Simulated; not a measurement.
Relaxation of a periodic cell of 13 atoms, Mn4Al4Ge4B (host MnAlGe, host structure P4/nmm, interstitial B), to a largest force component of 0.03 eV/Å in at most 60 steps.

The calculation used DFT PBE, scalar-relativistic, plane waves, PAW. Settings: cutoff 420 eV, k mesh 3x3x3, gaussian smearing 0.15 eV, spin collinear.

```xyz
13
Lattice="-3.9140 -3.9140 0.0000 3.9140 -3.9140 0.0000 0.0000 0.0000 5.9330" Properties=species:S:1:pos:R:3:forces:R:3
Mn 0.000 -3.914 0.000 0.22 -2.25 0.10
Mn 1.957 -1.957 0.000 -0.84 -0.13 0.15
Al 1.957 -3.914 4.313 -0.09 -0.06 -0.54
Al 0.000 -1.957 1.620 2.08 1.47 12.92
Ge 1.957 -3.914 1.661 -0.15 -0.07 -0.06
Ge 0.000 -1.957 4.272 0.96 0.67 -6.55
Mn 0.000 0.000 0.000 -0.19 -0.79 0.14
Mn -1.957 -1.957 0.000 -4.28 0.42 0.04
Al -1.957 -3.914 4.313 -0.10 -0.09 -0.57
Al 0.000 -5.871 1.620 0.12 0.10 0.54
Ge -1.957 -3.914 1.661 -0.19 -0.17 -0.01
Ge 0.000 -5.871 4.272 0.04 0.04 0.00
B -0.295 -2.168 0.070 2.44 0.86 -6.16
```

Question: Where does it end, and by what steps?

Answer: The forces met the threshold. Limits of this set-up: coarse k mesh, a small cell, in which the defect meets its images, a typed lattice constant that wasn't relaxed here. After 10 steps the energy has fallen by 4.197 eV; Ge6 moved furthest, 1.03 Å. The start is strongly strained (largest force component 13 eV/Å), so its close contacts needn't be bonds. Parted: Mn1–Ge6 (2.57 → 3.65 Å), Ge6–Mn8 (2.57 → 3.65 Å). Joined: Ge6–Ge11 (3.80 → 2.81 Å), Al9–B13 (2.94 → 2.28 Å).

| step | energy less start (eV) | largest force component (eV/Å) | accepted |
| --- | --- | --- | --- |
| 0 | 0.0000 | 12.919 | yes |
| 1 | -2.1927 | 6.176 | yes |
| 2 | -3.1744 | 1.180 | yes |
| 3 | -3.3201 | 0.423 | yes |
| 4 | -3.5420 | 0.840 | yes |
| 5 | -3.7381 | 0.968 | yes |
| 6 | -3.9821 | 0.709 | yes |
| 7 | -4.1614 | 0.294 | yes |
| 8 | -4.1920 | 0.157 | yes |
| 9 | -4.1961 | 0.057 | yes |
| 10 | -4.1968 | 0.012 | yes |

```xyz
13
Lattice="-3.9140 -3.9140 0.0000 3.9140 -3.9140 0.0000 0.0000 0.0000 5.9330" Properties=species:S:1:pos:R:3
Mn -0.060 -4.090 0.167
Mn 1.829 -2.059 0.021
Al 1.847 -4.022 4.310
Al -0.208 -2.155 1.806
Ge 1.857 -4.007 1.752
Ge 0.672 -1.284 3.886
Mn -0.105 -0.122 0.019
Mn -2.141 -2.009 0.167
Al -1.467 -3.413 4.148
Al -0.155 -6.019 1.858
Ge -2.076 -4.026 1.613
Ge -0.075 -5.939 4.394
B -0.214 -2.163 -0.339
```

Whether the end is a true minimum wasn't checked by a vibrational analysis.

The run took 2.5 min on 4 threads of Intel(R) Xeon(R) Platinum 8488C (Sapphire Rapids), with other jobs on the host, peak memory 1.1 GiB.
